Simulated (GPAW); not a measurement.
Crystal: MoPd.

```
CELL_PARAMETERS angstrom
2.79390 0.00000 0.00000
-1.39695 2.41958 0.00000
0.00000 0.00000 4.56637
ATOMIC_POSITIONS crystal
Pd 0.33333 0.66667 0.00000
Mo 0.66667 0.33333 0.50000
```

The cell comes from a database or a generator and needn't be the stable form of this composition.

| Property | Result |
| --- | --- |
| Program | GPAW 26.7.0 |
| Task | relaxation of cell and atoms |
| Functional | PBE |
| Potentials or basis | GPAW PAW data sets (gpaw-data 1.2.1) |
| Cutoff | 600 eV |
| Basis | pw |
| k mesh | 8 × 8 × 4 |
| Occupations | fermi-dirac, width 0.05 eV |
| Spin | no spin polarisation |

At the start: pressure -1.7 GPa; volume 15.43 Å³/atom.

**Question.** Where does the relaxation end?

**Answer.** Over 5 steps the energy falls by 3.4 meV/atom and the volume is 15.31 Å³/atom (-0.8 %); space group P-6m2 (No. 187, to 0.05 Å).

Step by step:
```csv
step,energy change (eV),largest force (eV/Å),pressure (GPa),volume (Å³)
1,0.0000,0.0000,-1.74,30.87
2,-0.0025,0.0000,-0.97,30.76
3,-0.0059,0.0000,0.80,30.52
4,-0.0063,0.0000,0.62,30.54
5,-0.0068,0.0000,0.02,30.63
```

Final structure:
```
CELL_PARAMETERS angstrom
2.77073 0.00000 0.00000
-1.38536 2.39952 0.00000
0.00000 0.00000 4.60649
ATOMIC_POSITIONS crystal
Pd 0.33333 0.66667 0.00000
Mo 0.66667 0.33333 0.50000
```

Caveat: the real-space grid changes only in steps as the cell moves.

The PBE cell relaxation behind this (2 atoms in its input) took 72 s of wall time on one thread of Arm Neoverse V1. The host was shared with other jobs, which can slow a run.
